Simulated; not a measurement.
# Ir3Rh: energy and stress against strain

Aim: for Ir3Rh, strain the cell along the Voigt pattern (0, 0, 1, 0, 0, 0).

Program: an electronic-structure code. Level of theory: DFT LDA, scalar-relativistic, plane waves, PAW. These are calculated values, not measurements.

## (1) The system as given

Symmetry: Pm-3m, No. 221, cubic system. The conventional cell has a = 3.796 Å, b = 3.796 Å, c = 3.796 Å, α = 90.00°, β = 90.00°, γ = 90.00°. Ir (site symmetry 4/mmm) is surrounded by 8 Ir at 2.68 Å and 4 Rh at 2.68 Å. Around Rh (site symmetry m-3m) lie 12 Ir at 2.68 Å.

Coordinates:

```cif
data_structure
_symmetry_space_group_name_H-M 'P 1'
_symmetry_Int_Tables_number 1
_cell_length_a 3.7963
_cell_length_b 3.7963
_cell_length_c 3.7963
_cell_angle_alpha 90.000
_cell_angle_beta 90.000
_cell_angle_gamma 90.000
_cell_volume 54.71
loop_
_atom_site_label
_atom_site_type_symbol
_atom_site_fract_x
_atom_site_fract_y
_atom_site_fract_z
_atom_site_occupancy
Ir1 Ir 0.50000 0.00000 0.50000 1
Ir2 Ir 0.00000 0.50000 0.50000 1
Ir3 Ir 0.50000 0.50000 0.00000 1
Rh1 Rh 0.00000 0.00000 0.00000 1
```

It goes back to an entry of the Materials Project, which need not be the stable form.

It is the result of an earlier relaxation at this level (volume 13.68 Å³/atom; gap on the mesh: none (metal)).

## (2) The undisturbed cell

File input.yaml:

```yaml
crystal:
  lattice:
    - [3.7962762985, 0.0, 0.0]
    - [0.0, 3.7962762985, 0.0]
    - [0.0, 0.0, 3.7962762985]
  atoms:
    - { symbol: Ir, position: [0.5, 0.0, 0.5] }
    - { symbol: Ir, position: [0.0, 0.5, 0.5] }
    - { symbol: Ir, position: [0.5, 0.5, 0.0] }
    - { symbol: Rh, position: [0.0, 0.0, 0.0] }
basis:
  ecutwfc: 420
kpoints:
  mp_grid: { grid: [12, 12, 12] }
hamiltonian:
  xc: lda
scf:
  occupations: { method: gaussian, width: 0.15 }
output:
  forces: true
  stress: true
  eigenvalues: true
```

What it wrote:

```text
Warning: RAYON_NUM_THREADS=1 ignored (pool sized by the plan → 1); use --threads N
Engine: dft, aarch64-unknown-linux-gnu
Pseudopotentials: kind: paw
Pseudopotential: Ir, paw, valence charge 17, recommended cutoff 420 eV (normal), Ir.paw
Pseudopotential: Rh, paw, valence charge 17, recommended cutoff 420 eV (normal), Rh.paw
Functional definition: SPW92
  exchange = slater_x
  correlation = pw_c
Crystal: 4 atoms, lattice volume = 54.711 Å³
Basis set: ecut = 420 eV, 1045 PW (Γ)
Bands: 41, of which v1, the nominal top of the filled ones, is band 34 counted from 1 (33 counted from 0)
Symmetry: 48 space group operations
Space group: Pm-3m (ITA 221), of the structure as read, at distance tolerance 3.8e-5 Å
k-points: 84 of 1728
Non-local potential: Ir, projectors of the file, l = 0: 3, l = 1: 2, l = 2: 2, l = 3: 1
Non-local potential: Rh, projectors of the file, l = 0: 3, l = 1: 2, l = 2: 2, l = 3: 1
PAW form: soft (Blöchl's): semilocal exchange-correlation on the pseudo side does not see the compensation charge
PAW frozen core: Ir, regenerated for the run's functional, and the local potential with it (the file was generated under x = pbe(κ = 0.804, μ = 0.2195149727645171), c = pbe(β = 0.06672455060314922))
PAW frozen core: Rh, regenerated for the run's functional, and the local potential with it (the file was generated under x = pbe(κ = 0.804, μ = 0.2195149727645171), c = pbe(β = 0.06672455060314922))
PAW one-centre angular grid: Ir, 590 points (default); XC on 64 Gauss nodes
PAW one-centre angular grid: Rh, 590 points (default); XC on 64 Gauss nodes
Initial density: superposition of atomic densities (neutral atoms: chi_scale 0, normalization atom), corrected by the library's trained network
Initial wavefunctions: pseudopotential atomic-orbital guess
Functional: x = slater, c = lda
SCF iter   1: F=—  HF=-41268.909726 eV  |F-HF|=—  |Δ(HF+E_count)|=         —  Δρ=1.10e-2  dr2=7.31e-2  ethr=1.77e-3  ⟨swp⟩=5.4  Hψ=11371  notcnv=0
preconditioner: auto → Kerker (q_TF=auto, 2.829 Å⁻¹)  [metal: Δε(μ)=0.006 eV  Ē_g=7.264 eV  σ=0.150 eV  W_gap=0.02  n_scr=18 (ndim 8)  ℏωp=30.1 eV  f_vac=0.000  D(μ)=3.65/eV (n_scr^D=32)]
SCF iter   2: F=—  HF=-41268.905668 eV  |F-HF|=—  |Δ(HF+E_count)|=   4.06e-3  Δρ=5.20e-3  dr2=1.49e-2  ethr=1.08e-4  ⟨swp⟩=1.0  Hψ=4116  notcnv=0
SCF iter   3: F=—  HF=-41268.904202 eV  |F-HF|=—  |Δ(HF+E_count)|=   1.47e-3  Δρ=6.89e-4  dr2=1.14e-4  ethr=2.19e-5  ⟨swp⟩=1.3  Hψ=3421  notcnv=0
SCF iter   4: F=—  HF=-41268.904202 eV  |F-HF|=—  |Δ(HF+E_count)|=   7.32e-7  Δρ=8.58e-5  dr2=2.47e-6  ethr=1.68e-7  ⟨swp⟩=2.0  Hψ=5044  notcnv=0
SCF iter   5: F=—  HF=-41268.904201 eV  |F-HF|=—  |Δ(HF+E_count)|=   1.79e-6  Δρ=2.95e-5  dr2=5.17e-7  ethr=3.63e-9  ⟨swp⟩=2.2  Hψ=5850  notcnv=0
SCF iter   6: F=-41268.904201 eV  HF=-41268.904201 eV  |F-HF|=2.92e-9  |Δ(HF+E_count)|=   7.62e-8  Δρ=4.68e-6  dr2=9.34e-9  ethr=1.47e-10  ⟨swp⟩=5.6  Hψ=12482  notcnv=0
SCF 1 converged in 6 iterations: F = -41268.904201 eV  dr2 = 9.34e-9
SCF converged after 6 iterations
Free energy (F): -41268.904201 eV
Harris-Foulkes:  -41268.904201 eV  (|F-HF|=2.92e-9)
Internal energy: -41268.861649 eV  (E = F + TS)
E sigma→0 (E₀):  -41268.882925 eV
Entropy (-TS):   -0.042551 eV (-10.638 meV/atom)
Fermi energy:    25.472435 eV
--- Per-component energies (eV) ---
  E_band       = -305.716622
  E_kinetic    = 2448.728255
  E_local      = -4657.733947  (includes V_loc(G=0)·N_el)
  E_nonlocal   = 599.414633
  E_hartree    = 1736.843888
  E_xc         = -1022.324191
  E_vxc        = -1181.008377  (∫ρ·V_xc dr)
  E_paw        = -30323.749829  (= ΣΔE_a)
  E_vpaw       = -988.804902  (= ΣTr[D̂ρ^β])
  E_aug_tail   = 0.000881  (compensation charges beyond the density's cutoff)
  E_ewald      = -10051.898628
  E_core_change = 1.857289  (= ΣΔE_core)
  E_smearing   = -0.042551  (= −TS)
  E_closure    = -0.000000  (closes the sum)
  Σ components = -41268.904201   (vs F -41268.904201, Δ=0.00e0)
--- Forces (eV/Å), atoms counted from 1 ---
  atom   1  Ir     0.00000000    -0.00000000    -0.00000000
  atom   2  Ir     0.00000000    -0.00000000     0.00000000
  atom   3  Ir     0.00000000    -0.00000000     0.00000000
  atom   4  Rh     0.00000000    -0.00000000    -0.00000000
  max |Σ_I F_I| component: 1.76e-28 eV/Å
--- Stress (GPa, compression-positive) ---
        0.058603       0.000000       0.000000
        0.000000       0.058603       0.000000
        0.000000       0.000000       0.058603
  P = ⅓ Tr σ = 0.0586 GPa (0.586 kbar)
--- Band table (eV; the first three rows and the last of 84) ---
  k-point 0: bands = ["-67.4053", "-67.3283", "-67.3283", "-53.6034", "-24.5051", "-24.5051", "-24.5051", "-24.1051", "-24.1051", "-24.1051", "-23.9052", "-23.9052", "-23.9052", "-21.5437", "-21.5437", "-21.5437", "14.7287", "17.5701", "17.7277", "17.7277", "18.1774", "18.1774", "18.1774", "21.6272", "21.6272", "21.6272", "24.2647", "24.2647", "26.1899", "26.1899", "26.5710", "26.5710", "26.5710", "26.6218", "27.2181", "27.2181", "27.2181", "27.5504", "27.5504", "27.5504", "36.2008"]
  k-point 1: bands = ["-67.4041", "-67.3294", "-67.3283", "-53.6035", "-24.4988", "-24.4988", "-24.4950", "-24.1069", "-24.1069", "-24.1057", "-23.9153", "-23.9092", "-23.9092", "-21.5464", "-21.5448", "-21.5448", "14.8333", "17.6412", "17.7831", "17.8110", "18.2222", "18.2495", "18.2495", "21.5481", "21.6846", "21.6846", "24.1757", "24.2934", "25.8490", "25.8490", "26.0497", "26.1214", "26.5086", "26.5705", "26.7537", "26.7537", "27.1107", "27.2185", "28.6121", "28.6121", "35.8650"]
  k-point 2: bands = ["-67.4007", "-67.3328", "-67.3282", "-53.6035", "-24.4809", "-24.4809", "-24.4652", "-24.1128", "-24.1128", "-24.1074", "-23.9451", "-23.9201", "-23.9201", "-21.5538", "-21.5477", "-21.5477", "15.1408", "17.8320", "17.9528", "18.0528", "18.3552", "18.4650", "18.4650", "21.3230", "21.8562", "21.8562", "23.9221", "24.3777", "24.6883", "24.6883", "25.6532", "25.8511", "26.0520", "26.2584", "26.2780", "26.2780", "26.5693", "27.2195", "29.9203", "29.9203", "35.2797"]
  k-point 83: bands = ["-67.3536", "-67.3536", "-67.3536", "-53.6031", "-24.7022", "-24.4491", "-24.4491", "-24.4491", "-23.9366", "-23.9366", "-23.9011", "-23.9011", "-23.9011", "-21.5384", "-21.5384", "-21.5384", "17.4313", "17.4313", "17.4313", "17.9718", "21.4701", "21.4701", "21.4701", "21.5135", "21.5135", "21.5135", "21.6426", "21.6426", "24.8398", "25.0918", "25.0918", "25.0918", "26.1191", "26.1191", "26.1191", "26.2108", "26.2108", "26.6216", "26.6216", "26.6216", "32.8155"]
```

It took 9.1 s on 1 thread of an Arm CPU, shared host; peak memory 0.4 GiB.

The reference gives a free energy of -41268.9042 eV, pressure 0.06 GPa, largest force 0.000 eV/Å and gap on the mesh none (metal).

## (3) The scan: energy and stress against strain

The cell is strained by ε times the Voigt pattern (0, 0, 1, 0, 0, 0) (xx, yy, zz, yz, xz, xy; engineering shear), with fractional coordinates fixed (clamped ions). The stress on the pattern is the sum of the stress components weighted by it, tension positive.

## (4) Point ε = -0.1500

input.yaml, as its differences from that of step 2:

```diff
@@ -4,3 +4,3 @@
     - [0.0, 3.7962762985, 0.0]
-    - [0.0, 0.0, 3.7962762985]
+    - [0.0, 0.0, 3.2268348537]
   atoms:
```

What it wrote:

```text
Warning: RAYON_NUM_THREADS=1 ignored (pool sized by the plan → 1); use --threads N
Engine: dft, aarch64-unknown-linux-gnu
Pseudopotentials: kind: paw
Pseudopotential: Ir, paw, valence charge 17, recommended cutoff 420 eV (normal), Ir.paw
Pseudopotential: Rh, paw, valence charge 17, recommended cutoff 420 eV (normal), Rh.paw
Functional definition: SPW92
  exchange = slater_x
  correlation = pw_c
Crystal: 4 atoms, lattice volume = 46.504 Å³
Basis set: ecut = 420 eV, 931 PW (Γ)
Bands: 41, of which v1, the nominal top of the filled ones, is band 34 counted from 1 (33 counted from 0)
Symmetry: 16 space group operations
Space group: P4/mmm (ITA 123), of the structure as read, at distance tolerance 3.6e-5 Å
k-points: 196 of 1728
Non-local potential: Ir, projectors of the file, l = 0: 3, l = 1: 2, l = 2: 2, l = 3: 1
Non-local potential: Rh, projectors of the file, l = 0: 3, l = 1: 2, l = 2: 2, l = 3: 1
PAW form: soft (Blöchl's): semilocal exchange-correlation on the pseudo side does not see the compensation charge
PAW frozen core: Ir, regenerated for the run's functional, and the local potential with it (the file was generated under x = pbe(κ = 0.804, μ = 0.2195149727645171), c = pbe(β = 0.06672455060314922))
PAW frozen core: Rh, regenerated for the run's functional, and the local potential with it (the file was generated under x = pbe(κ = 0.804, μ = 0.2195149727645171), c = pbe(β = 0.06672455060314922))
PAW one-centre angular grid: Ir, 590 points (default); XC on 64 Gauss nodes
PAW one-centre angular grid: Rh, 590 points (default); XC on 64 Gauss nodes
Initial density: superposition of atomic densities (neutral atoms: chi_scale 0, normalization atom), corrected by the library's trained network
Initial wavefunctions: pseudopotential atomic-orbital guess
Functional: x = slater, c = lda
SCF iter   1: F=—  HF=-41265.648141 eV  |F-HF|=—  |Δ(HF+E_count)|=         —  Δρ=1.87e-2  dr2=1.39e-1  ethr=1.77e-3  ⟨swp⟩=5.6  Hψ=28555  notcnv=0  defer=1
preconditioner: auto → Kerker (q_TF=auto, 2.907 Å⁻¹)  [metal: Δε(μ)=0.007 eV  Ē_g=8.883 eV  σ=0.150 eV  W_gap=0.03  n_scr=18 (ndim 8)  ℏωp=32.7 eV  f_vac=0.000  D(μ)=3.47/eV (n_scr^D=30)]
SCF iter   2: F=—  HF=-41265.633182 eV  |F-HF|=—  |Δ(HF+E_count)|=   1.50e-2  Δρ=8.50e-3  dr2=2.96e-2  ethr=2.04e-4  ⟨swp⟩=1.0  Hψ=9604  notcnv=0  defer=1
SCF iter   3: F=—  HF=-41265.629608 eV  |F-HF|=—  |Δ(HF+E_count)|=   3.57e-3  Δρ=1.11e-3  dr2=3.78e-4  ethr=4.36e-5  ⟨swp⟩=1.3  Hψ=7975  notcnv=0  defer=1
SCF iter   4: F=—  HF=-41265.629596 eV  |F-HF|=—  |Δ(HF+E_count)|=   1.19e-5  Δρ=1.59e-4  dr2=1.10e-5  ethr=5.56e-7  ⟨swp⟩=2.0  Hψ=11849  notcnv=0  defer=1
SCF iter   5: F=—  HF=-41265.629592 eV  |F-HF|=—  |Δ(HF+E_count)|=   4.43e-6  Δρ=5.87e-5  dr2=1.79e-6  ethr=1.62e-8  ⟨swp⟩=2.3  Hψ=13315  notcnv=0  defer=1
SCF iter   6: F=-41265.629592 eV  HF=-41265.629592 eV  |F-HF|=1.45e-8  |Δ(HF+E_count)|=   2.63e-7  Δρ=1.13e-5  dr2=2.88e-8  ethr=1.47e-10  ⟨swp⟩=7.1  Hψ=33512  notcnv=0
SCF 1 converged in 6 iterations: F = -41265.629592 eV  dr2 = 2.88e-8
SCF converged after 6 iterations
Free energy (F): -41265.629592 eV
Harris-Foulkes:  -41265.629592 eV  (|F-HF|=1.45e-8)
Internal energy: -41265.589248 eV  (E = F + TS)
E sigma→0 (E₀):  -41265.609420 eV
Entropy (-TS):   -0.040344 eV (-10.086 meV/atom)
Fermi energy:    31.048024 eV
--- Per-component energies (eV) ---
  E_band       = 29.372739
  E_kinetic    = 2488.925161
  E_local      = -3903.053159  (includes V_loc(G=0)·N_el)
  E_nonlocal   = 606.177071
  E_hartree    = 1515.490614
  E_xc         = -1035.434961
  E_vxc        = -1198.096799  (∫ρ·V_xc dr)
  E_paw        = -30329.137617  (= ΣΔE_a)
  E_vpaw       = -995.560514  (= ΣTr[D̂ρ^β])
  E_aug_tail   = 0.000888  (compensation charges beyond the density's cutoff)
  E_ewald      = -10610.414533
  E_core_change = 1.857289  (= ΣΔE_core)
  E_smearing   = -0.040344  (= −TS)
  E_closure    = 0.000000  (closes the sum)
  Σ components = -41265.629592   (vs F -41265.629592, Δ=0.00e0)
--- Forces (eV/Å), atoms counted from 1 ---
  atom   1  Ir     0.00000000    -0.00000000     0.00000000
  atom   2  Ir     0.00000000    -0.00000000     0.00000000
  atom   3  Ir     0.00000000     0.00000000     0.00000000
  atom   4  Rh     0.00000000     0.00000000     0.00000000
  max |Σ_I F_I| component: 2.21e-29 eV/Å
--- Stress (GPa, compression-positive) ---
       76.437836       0.000000       0.000000
        0.000000      76.437836       0.000000
        0.000000       0.000000     145.084308
  P = ⅓ Tr σ = 99.3200 GPa (993.200 kbar)
--- Band table (eV; the first three rows and the last of 196) ---
  k-point 0: bands = ["-62.1983", "-62.0343", "-61.9981", "-48.3709", "-19.7128", "-19.7128", "-19.5095", "-18.9907", "-18.9907", "-18.8565", "-18.5292", "-18.5292", "-18.5084", "-16.3576", "-16.3576", "-16.2699", "18.7187", "21.2092", "21.3392", "21.5655", "21.6765", "22.3432", "22.3432", "25.7654", "25.7654", "27.9056", "27.9862", "30.6987", "31.5046", "31.7586", "31.7940", "32.1448", "32.1868", "32.1868", "32.4767", "32.9127", "32.9127", "34.0882", "34.0882", "36.3232", "42.0512"]
  k-point 1: bands = ["-62.1948", "-62.0341", "-62.0014", "-48.3708", "-19.6949", "-19.6949", "-19.4957", "-18.9874", "-18.9874", "-18.8615", "-18.5469", "-18.5469", "-18.5283", "-16.3639", "-16.3639", "-16.2806", "18.8759", "21.3335", "21.4789", "21.6752", "21.7512", "22.4222", "22.4222", "25.8263", "25.8263", "27.8153", "27.9643", "30.6356", "31.2376", "31.2376", "31.5039", "31.6821", "31.7318", "32.1475", "32.3770", "32.7204", "32.7204", "34.9600", "34.9600", "35.7738", "42.4223"]
  k-point 2: bands = ["-62.1846", "-62.0338", "-62.0110", "-48.3705", "-19.6424", "-19.6424", "-19.4544", "-18.9795", "-18.9795", "-18.8752", "-18.5976", "-18.5976", "-18.5859", "-16.3812", "-16.3812", "-16.3096", "19.3346", "21.6855", "21.8836", "21.9739", "21.9949", "22.6590", "22.6590", "26.0104", "26.0104", "27.3400", "28.1384", "29.8578", "29.8578", "30.4436", "31.4412", "31.5033", "31.5353", "31.9356", "31.9356", "32.0861", "32.1548", "34.4208", "36.4822", "36.4822", "41.6807"]
  k-point 195: bands = ["-62.1058", "-62.0592", "-62.0592", "-48.3684", "-19.9651", "-19.6377", "-19.6377", "-19.4286", "-18.8005", "-18.7415", "-18.4891", "-18.4891", "-18.4142", "-16.3584", "-16.3584", "-16.2393", "21.2749", "21.2749", "21.3131", "21.8511", "24.6302", "24.7897", "24.7897", "25.0177", "27.6834", "27.7725", "27.7725", "27.8051", "30.3828", "30.6101", "30.6101", "30.6951", "31.0986", "31.4103", "31.6312", "31.6312", "32.8789", "33.1072", "33.1072", "33.5917", "40.5435"]
```

Wall time 19 s (1 thread of an Arm CPU, shared host); peak memory 0.51 GiB.

[end of part 1 of 2]
